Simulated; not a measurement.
**BClGeH4: a spread of methods and bases**

Aim: run BClGeH4 under a spread of inputs, and see what each costs and gives.

Computed with an electronic-structure code, Gaussian basis. Level: the settings change from run to run.

## 1. The molecule

The structure was relaxed beforehand with PBE0-D4 in a triple-zeta def2 set.

SMILES `[BH2][GeH2][Cl]`, 7 atoms, charge 0, spin multiplicity 1.

Atoms are counted from 1 here; the program's logs count them from 0.

Bond lengths: B1–Ge2 2.053 Å, B1–H4 1.195 Å, B1–H5 1.191 Å, Ge2–Cl3 2.168 Å, Ge2–H6 1.539 Å, Ge2–H7 1.539 Å. Angles: Ge2–B1–H4 118.7°, Ge2–B1–H5 121.6°, H4–B1–H5 119.7°, B1–Ge2–Cl3 111.0°, B1–Ge2–H6 112.7°, B1–Ge2–H7 112.7°, Cl3–Ge2–H6 105.7°, Cl3–Ge2–H7 105.7°, H6–Ge2–H7 108.6°.

## 2. BHLYP/def2-SVPD

Set apart from the defaults: unrestricted orbitals.

The input, in.yaml:

```yaml
crystal:
  periodic: [false, false, false]
  atoms:
    - {symbol: B, position_ang: [-1.048285, -0.055985, -0.738103]}
    - {symbol: Ge, position_ang: [0.614229, -0.122182, 0.465330]}
    - {symbol: Cl, position_ang: [1.648221, 1.783827, 0.469764]}
    - {symbol: H, position_ang: [-1.720651, -1.037663, -0.843436]}
    - {symbol: H, position_ang: [-1.352414, 0.933573, -1.327487]}
    - {symbol: H, position_ang: [0.269785, -0.412697, 1.937311]}
    - {symbol: H, position_ang: [1.650415, -1.156972, -0.009180]}
basis:
  gaussian: {orbitals: def2-SVPD}
magnetization: {spin_polarized: true, initial_magnetization: 0}
hamiltonian: {xc: {name: BHLYP}}
output: {forces: true}
```

Launch:

```sh
> dft run in.yaml --threads 2 --pin off --events-out ev --progress --plain --max-ram 4352MiB
```

Output:

```text
Functional definition: BHLYP
  name "BHLYP"
  cite "Becke, J. Chem. Phys. 98, 1372 (1993) doi:10.1063/1.464304"
  cite "Becke, Phys. Rev. A 38, 3098 (1988) doi:10.1103/PhysRevA.38.3098"
  cite "Lee, Yang & Parr, Phys. Rev. B 37, 785 (1988) doi:10.1103/PhysRevB.37.785"
  parameter a = 0.5
  exchange = (1 - a)*b88_x + a*exact_x
  correlation = lyp_c
1128 factors; integrals over basis functions are off by at most 1.2e-3 eV
mean field evaluation 1: about -69769.4210 eV, gradient 1.2e1 eV
mean field evaluation 2: about -69769.7590 eV, gradient 9.7e0 eV
mean field evaluation 4: about -69770.0756 eV, gradient 1.1e0 eV
mean field evaluation 8: about -69770.0992 eV, gradient 4.8e-2 eV
mean field evaluation 16: about -69770.0992 eV, gradient 2.1e-5 eV
mean field -69770.09924097 eV, -2564.0038552338 hartree, gradient 2.1e-5 eV, S^2 0.000000; 0 other end points of the search recorded, 0 dependent functions left out
the calculation of the forces begins
reference -69770.09942859 eV, -2564.0038621286 hartree; 29, 29 occupied and 88, 88 virtual orbitals, 1128 factors
Total energy: -69770.09942859 eV, -2564.0038621286 hartree
Atom 0 at    -1.048285    -0.055985    -0.738103 Å, force    -0.076562     0.020071    -0.062045 eV/Å
Atom 1 at     0.614229    -0.122182     0.465330 Å, force    -0.058361    -0.521625     0.158154 eV/Å
Atom 2 at     1.648221     1.783827     0.469764 Å, force     0.194905     0.352813     0.003424 eV/Å
Atom 3 at    -1.720651    -1.037663    -0.843436 Å, force    -0.000155    -0.005510     0.002199 eV/Å
Atom 4 at    -1.352414     0.933573    -1.327487 Å, force    -0.005220     0.000180    -0.003940 eV/Å
Atom 5 at     0.269785    -0.412697     1.937311 Å, force     0.033489     0.044261    -0.134493 eV/Å
Atom 6 at     1.650415    -1.156972    -0.009180 Å, force    -0.088097     0.109811     0.036701 eV/Å
Dipole moment:    -0.345283    -0.403604    -0.090551 e Å
```

It took 5 s on 2 threads of Arm Neoverse V1, shared host.

Largest force 0.548 eV/Å, dipole 2.59 D, ⟨S²⟩ 0.000.

## 3. PBE0-DH/cc-pVTZ-DK

Options: a grid of angular degree 47.

Changes to in.yaml since step 2:

```diff
@@ -11,5 +11,4 @@
 basis:
-  gaussian: {orbitals: def2-SVPD}
-magnetization: {spin_polarized: true, initial_magnetization: 0}
-hamiltonian: {xc: {name: BHLYP}}
+  gaussian: {orbitals: cc-pVTZ-DK, final_grid: {core_spheres: 20, valence_spheres: 16, degree: 47}}
+hamiltonian: {xc: {name: PBE0-DH}}
 output: {forces: true}
```

The command is unchanged.

Output, shortened:

```text
Functional definition: PBE0-DH
  name "PBE0-DH"
  cite "Brémond & Adamo, J. Chem. Phys. 135, 024106 (2011) doi:10.1063/1.3604569"
  cite "Perdew, Burke & Ernzerhof, Phys. Rev. Lett. 77, 3865 (1996) doi:10.1103/PhysRevLett.77.3865"
[...]
963 factors; integrals over basis functions are off by at most 8.1e-4 eV
[...]
mean field -70396.97668800 eV, -2587.0411764993 hartree, gradient 2.9e-6 eV, S^2 0.000000; 0 other end points of the search recorded, 0 dependent functions left out
15 core orbitals not correlated: weight in the atoms' cores, before any rotation towards them, 1.000 or more for the frozen orbitals, at most 0.000 for the correlated occupied ones
reference -70396.97670840 eV, -2587.0411772492 hartree; 14, 14 occupied and 134, 134 virtual orbitals, 963 factors
second order -16.61444643 eV of doubles, -0.00000000 eV of singles
[...]
Total energy: -70399.05351421 eV, -2587.1174984547 hartree
Relativity: scalar
Atom 0 at    -1.048285    -0.055985    -0.738103 Å, force     0.020840     0.015820     0.008615 eV/Å
Atom 1 at     0.614229    -0.122182     0.465330 Å, force     0.054227    -0.124940     0.086360 eV/Å
Atom 2 at     1.648221     1.783827     0.469764 Å, force    -0.078764    -0.147142     0.000524 eV/Å
Atom 3 at    -1.720651    -1.037663    -0.843436 Å, force     0.073593     0.086457     0.019720 eV/Å
Atom 4 at    -1.352414     0.933573    -1.327487 Å, force     0.035323    -0.091864     0.059574 eV/Å
Atom 5 at     0.269785    -0.412697     1.937311 Å, force     0.066831     0.066415    -0.255713 eV/Å
Atom 6 at     1.650415    -1.156972    -0.009180 Å, force    -0.172050     0.195253     0.080920 eV/Å
Dipole moment:    -0.332343    -0.385644    -0.088232 e Å
```

Run time: 19 s. Hardware: 2 threads of Arm Neoverse V1, shared host; peak memory 0.53 GiB.

Largest force 0.273 eV/Å, dipole 2.48 D.

## 4. CAM-B3LYP/def2-SVPD

Options: D3(BJ) with three-body dispersion.

Changes to in.yaml since step 3:

```diff
@@ -11,4 +11,3 @@
 basis:
-  gaussian: {orbitals: cc-pVTZ-DK, final_grid: {core_spheres: 20, valence_spheres: 16, degree: 47}}
-hamiltonian: {xc: {name: PBE0-DH}}
-output: {forces: true}
+  gaussian: {orbitals: def2-SVPD}
+hamiltonian: {xc: {name: CAM-B3LYP}, dispersion: d3bjatm}
```

Launched as before.

Output, shortened:

```text
Functional definition: CAM-B3LYP
  name "CAM-B3LYP"
  cite "Yanai, Tew & Handy, Chem. Phys. Lett. 393, 51 (2004) doi:10.1016/j.cplett.2004.06.011"
  cite "Iikura, Tsuneda, Yanai & Hirao, J. Chem. Phys. 115, 3540 (2001) doi:10.1063/1.1383587"
  cite "Becke, Phys. Rev. A 38, 3098 (1988) doi:10.1103/PhysRevA.38.3098"
  cite "Lee, Yang & Parr, Phys. Rev. B 37, 785 (1988) doi:10.1103/PhysRevB.37.785"
  cite "Vosko, Wilk & Nusair, Can. J. Phys. 58, 1200 (1980) doi:10.1139/p80-159"
[...]
  # Exact exchange under (alpha + beta erf(omega r))/r, Becke's under what is left of 1/r.
[...]
1125 factors; their error is unknown
422 factors; integrals over basis functions are off by at most 1.9e-5 eV
[...]
mean field -69773.97051393 eV, -2564.1461218912 hartree, gradient 6.4e-5 eV, S^2 0.000000; 0 other end points of the search recorded, 0 dependent functions left out
reference -69773.97064657 eV, -2564.1461267656 hartree; 29, 29 occupied and 88, 88 virtual orbitals, 1125 factors
Total energy: -69774.08736103 eV, -2564.1504159428 hartree
```

It took 2.4 s on 2 threads of Arm Neoverse V1, shared host.

## 5. PBE0-DH/x2c-TZVPPall

Set apart from the defaults: unrestricted orbitals.

Changes to in.yaml since step 4:

```diff
@@ -11,3 +11,4 @@
 basis:
-  gaussian: {orbitals: def2-SVPD}
-hamiltonian: {xc: {name: CAM-B3LYP}, dispersion: d3bjatm}
+  gaussian: {orbitals: x2c-TZVPPall}
+magnetization: {spin_polarized: true, initial_magnetization: 0}
+hamiltonian: {xc: {name: PBE0-DH}}
```

The command is unchanged.

Output, shortened:

```text
Functional definition: PBE0-DH
  name "PBE0-DH"
  cite "Brémond & Adamo, J. Chem. Phys. 135, 024106 (2011) doi:10.1063/1.3604569"
  cite "Perdew, Burke & Ernzerhof, Phys. Rev. Lett. 77, 3865 (1996) doi:10.1103/PhysRevLett.77.3865"
[...]
1069 factors; integrals over basis functions are off by at most 7.7e-4 eV
[...]
mean field -70396.60950649 eV, -2587.0276828276 hartree, gradient 9.9e-6 eV, S^2 0.000000; 0 other end points of the search recorded, 0 dependent functions left out
15 core orbitals not correlated: weight in the atoms' cores, before any rotation towards them, 1.000 or more for the frozen orbitals, at most 0.000 for the correlated occupied ones
reference -70396.60952695 eV, -2587.0276835797 hartree; 14, 14 occupied and 148, 148 virtual orbitals, 1069 factors
second order -18.49451802 eV of doubles, -0.00000000 eV of singles
Total energy: -70398.92134170 eV, -2587.1126412048 hartree
Relativity: scalar
```

Wall time 8 s (2 threads of Arm Neoverse V1, shared host); peak memory 0.49 GiB.

⟨S²⟩ 0.000.

## 6. SVWN5/def2-TZVP

Set apart from the defaults: charge +1, multiplicity 2, restricted open-shell orbitals, the search for lower states set to light.

Changes to in.yaml since step 5:

```diff
@@ -11,4 +11,7 @@
 basis:
-  gaussian: {orbitals: x2c-TZVPPall}
-magnetization: {spin_polarized: true, initial_magnetization: 0}
-hamiltonian: {xc: {name: PBE0-DH}}
+  gaussian: {orbitals: def2-TZVP}
+total_charge: 1
+magnetization: {spin_polarized: false, initial_magnetization: 1}
+hamiltonian: {xc: {name: SVWN5}}
+scf: {lower_state_search: light}
+output: {forces: true}
```

Same command.

Output, shortened:

```text
Functional definition: SVWN5
  name "SVWN5"
  cite "Dirac, Proc. Camb. Phil. Soc. 26, 376 (1930) doi:10.1017/S0305004100016108"
  cite "Slater, Phys. Rev. 81, 385 (1951) doi:10.1103/PhysRev.81.385"
  cite "Vosko, Wilk & Nusair, Can. J. Phys. 58, 1200 (1980) doi:10.1139/p80-159"
[...]
959 factors; their error is unknown
[...]
mean field -69637.91264234 eV, -2559.1460873335 hartree, gradient 1.4e-5 eV, S^2 0.750000; 7 other end points of the search recorded, 0 dependent functions left out
[...]
reference -69637.91268079 eV, -2559.1460887466 hartree; 29, 28 occupied and 111, 112 virtual orbitals, 959 factors
Total energy: -69637.91268079 eV, -2559.1460887466 hartree
Atom 0 at    -1.048285    -0.055985    -0.738103 Å, force    -1.082543     0.203574    -0.843447 eV/Å
Atom 1 at     0.614229    -0.122182     0.465330 Å, force     1.204118     0.195349     0.776902 eV/Å
Atom 2 at     1.648221     1.783827     0.469764 Å, force    -0.408582    -0.525868    -0.088250 eV/Å
Atom 3 at    -1.720651    -1.037663    -0.843436 Å, force     0.306557    -0.572638     0.434098 eV/Å
Atom 4 at    -1.352414     0.933573    -1.327487 Å, force     0.409921     0.480386     0.108466 eV/Å
Atom 5 at     0.269785    -0.412697     1.937311 Å, force    -0.415448     0.217525     0.088623 eV/Å
Atom 6 at     1.650415    -1.156972    -0.009180 Å, force    -0.014023     0.001671    -0.476392 eV/Å
Dipole moment:    -0.506298    -0.344103    -0.227189 e Å
```

It took 4.7 s on 2 threads of Arm Neoverse V1, shared host.

Largest force 1.446 eV/Å.

## 7. B97M-V/def2-SVP

Changes to in.yaml since step 6:

```diff
@@ -11,7 +11,4 @@
 basis:
-  gaussian: {orbitals: def2-TZVP}
-total_charge: 1
-magnetization: {spin_polarized: false, initial_magnetization: 1}
-hamiltonian: {xc: {name: SVWN5}}
-scf: {lower_state_search: light}
+  gaussian: {orbitals: def2-SVP}
+hamiltonian: {xc: {name: B97M-V}}
 output: {forces: true}
```

Launched as before.

Output, shortened:

```text
Functional definition: B97M-V
  name "B97M-V"
  cite "Mardirossian & Head-Gordon, J. Chem. Phys. 142, 074111 (2015) doi:10.1063/1.4907719"
  cite "Becke, J. Chem. Phys. 107, 8554 (1997) doi:10.1063/1.475007"
  cite "Vydrov & Van Voorhis, J. Chem. Phys. 133, 244103 (2010) doi:10.1063/1.3521275"
  # Of w^i u^j: cxij and so on, Table III.
[...]
  gx(w, u) = cx00 + cx01*u + cx02*u^2 + (cx10 + cx11*u)*w
  gss(w, u) = css00 + css02*u^2 + css10*w + (css32*w^3 + css42*w^4)*u^2
  gos(w, u) = cos00 + cos01*u + cos03*u^3 + cos10*w + cos32*w^3*u^2
[...]
      + integral(e_c_pw_mod_opposite_spin*gos(b97_w_opposite, b97_u_opposite)) + vv10(b, c)
932 factors; their error is unknown
[...]
mean field -69757.19534425 eV, -2563.5296457758 hartree, gradient 1.9e-5 eV, S^2 0.000000; 0 other end points of the search recorded, 0 dependent functions left out
[...]
reference -69757.19539212 eV, -2563.5296475352 hartree; 29, 29 occupied and 55, 55 virtual orbitals, 932 factors
Total energy: -69757.19539212 eV, -2563.5296475352 hartree
Atom 0 at    -1.048285    -0.055985    -0.738103 Å, force     0.260718    -0.018307     0.191529 eV/Å
Atom 1 at     0.614229    -0.122182     0.465330 Å, force    -0.133482    -0.110211    -0.052661 eV/Å
Atom 2 at     1.648221     1.783827     0.469764 Å, force     0.108797     0.205794    -0.001424 eV/Å
Atom 3 at    -1.720651    -1.037663    -0.843436 Å, force    -0.139084    -0.174314    -0.032374 eV/Å
Atom 4 at    -1.352414     0.933573    -1.327487 Å, force    -0.072421     0.169561    -0.115470 eV/Å
Atom 5 at     0.269785    -0.412697     1.937311 Å, force    -0.017446    -0.033521     0.012521 eV/Å
Atom 6 at     1.650415    -1.156972    -0.009180 Å, force    -0.007083    -0.039001    -0.002122 eV/Å
Dipole moment:    -0.311709    -0.352453    -0.086281 e Å
```

Run time: 5.5 s. Hardware: 2 threads of Arm Neoverse V1, shared host.

Largest force 0.324 eV/Å, dipole 2.30 D.

## 8. wB97X-V/cc-pVDZ

This run has atoms shaken by 0.03 Å, density fitting with cc-pVTZ-jkfit.

The input, in.yaml:

```yaml
crystal:
  periodic: [false, false, false]
  atoms:
    - {symbol: B, position_ang: [-1.078512, -0.047129, -0.701208]}
    - {symbol: Ge, position_ang: [0.585619, -0.123937, 0.501794]}
    - {symbol: Cl, position_ang: [1.638048, 1.785614, 0.489345]}
    - {symbol: H, position_ang: [-1.704101, -1.080853, -0.842321]}
    - {symbol: H, position_ang: [-1.359688, 0.937825, -1.306578]}
    - {symbol: H, position_ang: [0.271160, -0.396857, 1.900943]}
    - {symbol: H, position_ang: [1.632848, -1.138759, 0.011906]}
basis:
  gaussian: {orbitals: cc-pVDZ, fitting: {mean_field: cc-pVTZ-jkfit}}
hamiltonian: {xc: {name: wB97X-V}}
output: {forces: true}
```

The command is unchanged.

Output, shortened:

```text
Functional definition: wB97X-V
  name "wB97X-V"
  cite "Mardirossian & Head-Gordon, Phys. Chem. Chem. Phys. 16, 9904 (2014) doi:10.1039/C3CP54374A"
  cite "Becke, J. Chem. Phys. 107, 8554 (1997) doi:10.1063/1.475007"
  cite "Vydrov & Van Voorhis, J. Chem. Phys. 133, 244103 (2010) doi:10.1063/1.3521275"
[...]
      + integral(e_c_pw_opposite_spin*poly(b97_u_opposite, cos0, cos1)) + vv10(b, c)
527 factors; integrals over basis functions are off by at most 6.0e-2 eV
527 factors; integrals over basis functions are off by at most 6.4e-7 eV
[...]
mean field -69774.32891145 eV, -2564.1592927570 hartree, gradient 1.5e-5 eV, S^2 0.000000; 0 other end points of the search recorded, 0 dependent functions left out
[...]
reference -69774.32890981 eV, -2564.1592926968 hartree; 29, 29 occupied and 50, 50 virtual orbitals, 527 factors
Total energy: -69774.32890981 eV, -2564.1592926968 hartree
Atom 0 at    -1.078512    -0.047129    -0.701208 Å, force     0.242326    -0.585753    -0.024673 eV/Å
Atom 1 at     0.585619    -0.123937     0.501794 Å, force     0.364591     0.284529    -1.401605 eV/Å
Atom 2 at     1.638048     1.785614     0.489345 Å, force     0.010661     0.088405     0.010969 eV/Å
Atom 3 at    -1.704101    -1.080853    -0.842321 Å, force    -0.030844     0.259376     0.036219 eV/Å
Atom 4 at    -1.359688     0.937825    -1.306578 Å, force    -0.211048     0.279690    -0.131579 eV/Å
Atom 5 at     0.271160    -0.396857     1.900943 Å, force    -0.328219    -0.289328     1.551139 eV/Å
Atom 6 at     1.632848    -1.138759     0.011906 Å, force    -0.047466    -0.036919    -0.040470 eV/Å
Dipole moment:    -0.371688    -0.418931    -0.058485 e Å
```

Run time: 4.4 s. Hardware: 2 threads of Arm Neoverse V1, shared host.

Largest force 1.612 eV/Å, dipole 2.70 D.

## 9. SVWN5/cc-pVTZ-DK

Set apart from the defaults: multiplicity 3, restricted open-shell orbitals, density fitting with cc-pVTZ-jkfit, the search for lower states set to off.

The input, in.yaml:

```yaml
crystal:
  periodic: [false, false, false]
  atoms:
    - {symbol: B, position_ang: [-1.048285, -0.055985, -0.738103]}
    - {symbol: Ge, position_ang: [0.614229, -0.122182, 0.465330]}
    - {symbol: Cl, position_ang: [1.648221, 1.783827, 0.469764]}
    - {symbol: H, position_ang: [-1.720651, -1.037663, -0.843436]}
    - {symbol: H, position_ang: [-1.352414, 0.933573, -1.327487]}
    - {symbol: H, position_ang: [0.269785, -0.412697, 1.937311]}
    - {symbol: H, position_ang: [1.650415, -1.156972, -0.009180]}
basis:
  gaussian: {orbitals: cc-pVTZ-DK, fitting: {mean_field: cc-pVTZ-jkfit}}
magnetization: {spin_polarized: false, initial_magnetization: 2}
hamiltonian: {xc: {name: SVWN5}}
scf: {lower_state_search: off}
output: {forces: true}
```

Same command.

Output, shortened:

```text
Functional definition: SVWN5
  name "SVWN5"
  cite "Dirac, Proc. Camb. Phil. Soc. 26, 376 (1930) doi:10.1017/S0305004100016108"
  cite "Slater, Phys. Rev. 81, 385 (1951) doi:10.1103/PhysRev.81.385"
  cite "Vosko, Wilk & Nusair, Can. J. Phys. 58, 1200 (1980) doi:10.1139/p80-159"
[...]
527 factors; integrals over basis functions are off by at most 7.3e-1 eV
[...]
mean field -70273.28652353 eV, -2582.4956467952 hartree, gradient 9.5e-6 eV, S^2 2.000000; 0 other end points of the search recorded, 0 dependent functions left out
[...]
reference -70273.28656192 eV, -2582.4956482061 hartree; 30, 28 occupied and 133, 135 virtual orbitals, 527 factors
Total energy: -70273.28656192 eV, -2582.4956482061 hartree
Relativity: scalar
Atom 0 at    -1.048285    -0.055985    -0.738103 Å, force    -0.997738     0.248348    -0.801699 eV/Å
Atom 1 at     0.614229    -0.122182     0.465330 Å, force     0.258016     0.199370     0.106124 eV/Å
Atom 2 at     1.648221     1.783827     0.469764 Å, force    -0.349197    -0.490549    -0.059216 eV/Å
Atom 3 at    -1.720651    -1.037663    -0.843436 Å, force     0.471769    -0.817761     0.642001 eV/Å
Atom 4 at    -1.352414     0.933573    -1.327487 Å, force     0.682156     0.728656     0.208768 eV/Å
Atom 5 at     0.269785    -0.412697     1.937311 Å, force    -0.175891     0.144819     0.155990 eV/Å
Atom 6 at     1.650415    -1.156972    -0.009180 Å, force     0.110885    -0.012883    -0.251969 eV/Å
Dipole moment:     0.288761    -0.195912     0.279608 e Å
Checks for a lower state left out: stability, starts, cluster_reference, orbital_swaps, neighbouring_geometries, increment
```

Wall time 1.8 s (2 threads of Arm Neoverse V1, shared host).

Largest force 1.304 eV/Å, dipole 2.15 D.

## 10. RPA/def2-TZVPP

This run has atoms shaken by 0.08 Å, the search for lower states set to light.

The input, in.yaml:

```yaml
crystal:
  periodic: [false, false, false]
  atoms:
    - {symbol: B, position_ang: [-1.023104, -0.076946, -0.554616]}
    - {symbol: Ge, position_ang: [0.588006, -0.088506, 0.621348]}
    - {symbol: Cl, position_ang: [1.703569, 1.878537, 0.352876]}
    - {symbol: H, position_ang: [-1.612594, -1.119654, -0.834696]}
    - {symbol: H, position_ang: [-1.219076, 0.927067, -1.452710]}
    - {symbol: H, position_ang: [0.387826, -0.534616, 1.998683]}
    - {symbol: H, position_ang: [1.681930, -1.264661, -0.151315]}
basis:
  gaussian: {orbitals: def2-TZVPP}
hamiltonian: {xc: {name: HF}}
correlation: {method: rpa}
scf: {lower_state_search: light}
```

Launched as before.

Output:

```text
Functional definition: HF
  name "HF"
  cite "Fock, Z. Phys. 61, 126 (1930) doi:10.1007/BF01340294"
  parent pbe
  exchange = exact_x
  correlation = 0
1063 factors; integrals over basis functions are off by at most 7.5e-4 eV
mean field evaluation 1: about -69710.5059 eV, gradient 1.8e1 eV
mean field evaluation 2: about -69710.5955 eV, gradient 1.8e1 eV
mean field evaluation 4: about -69712.0618 eV, gradient 3.1e0 eV
mean field evaluation 8: about -69712.0947 eV, gradient 1.8e-1 eV
mean field -69712.09492610 eV, -2561.8722359790 hartree, gradient 2.1e-6 eV, S^2 0.000000; 0 other end points of the search recorded, 0 dependent functions left out
15 core orbitals not correlated: weight in the atoms' cores, before any rotation towards them, 1.000 or more for the frozen orbitals, at most 0.000 for the correlated occupied ones
reference -69712.09492610 eV, -2561.8722359790 hartree; 14, 14 occupied and 148, 148 virtual orbitals, 1063 factors
Total energy: -69730.02367007 eV, -2562.5311051675 hartree
```

It took 3.3 s on 2 threads of Arm Neoverse V1, shared host.

## 11. All runs side by side

```tsv
level	charge	multiplicity	geometry	functions	energy (eV)	time
BHLYP/def2-SVPD	0	1	relaxed	117	-69770.099	5 s
PBE0-DH/cc-pVTZ-DK	0	1	relaxed	163	-70399.054	19 s
CAM-B3LYP/def2-SVPD	0	1	relaxed	117	-69774.087	2.4 s
PBE0-DH/x2c-TZVPPall	0	1	relaxed	177	-70398.921	8 s
SVWN5/def2-TZVP	1	2	relaxed	140	-69637.913	4.7 s
B97M-V/def2-SVP	0	1	relaxed	84	-69757.195	5.5 s
wB97X-V/cc-pVDZ	0	1	shaken	79	-69774.329	4.4 s
SVWN5/cc-pVTZ-DK	0	3	relaxed	163	-70273.287	1.8 s
RPA/def2-TZVPP	0	1	shaken	177	-69730.024	3.3 s
```

## 12. What came out

| quantity | value |
| --- | --- |
| runs | 9 |
| quickest | SVWN5/cc-pVTZ-DK, 1.8 s |
| slowest | PBE0-DH/cc-pVTZ-DK, 19 s |
| spread of total energies, same state and geometry | 641.9 eV |
| dipole, same state and geometry | 2.30 to 2.59 D |

What this shows: PBE0-DH/cc-pVTZ-DK took 11 times as long as SVWN5/cc-pVTZ-DK. The jobs differ in tasks and options as well as level. The totals spread over 642 eV; they can't be compared across methods or bases. Some of these runs are scalar-relativistic and others not, which shifts the totals of all-electron atoms past neon by eV; core potentials, where a basis has them, take the core out of the total altogether. At the PBE0-D4/def2-TZVP geometry and in the same state, runs without warnings or point charges leave forces up to 0.55 eV/Å (BHLYP/def2-SVPD), against 1.6 eV/Å where the atoms were moved. At that geometry and state the dipole changes by 13 % between the lowest and highest value.
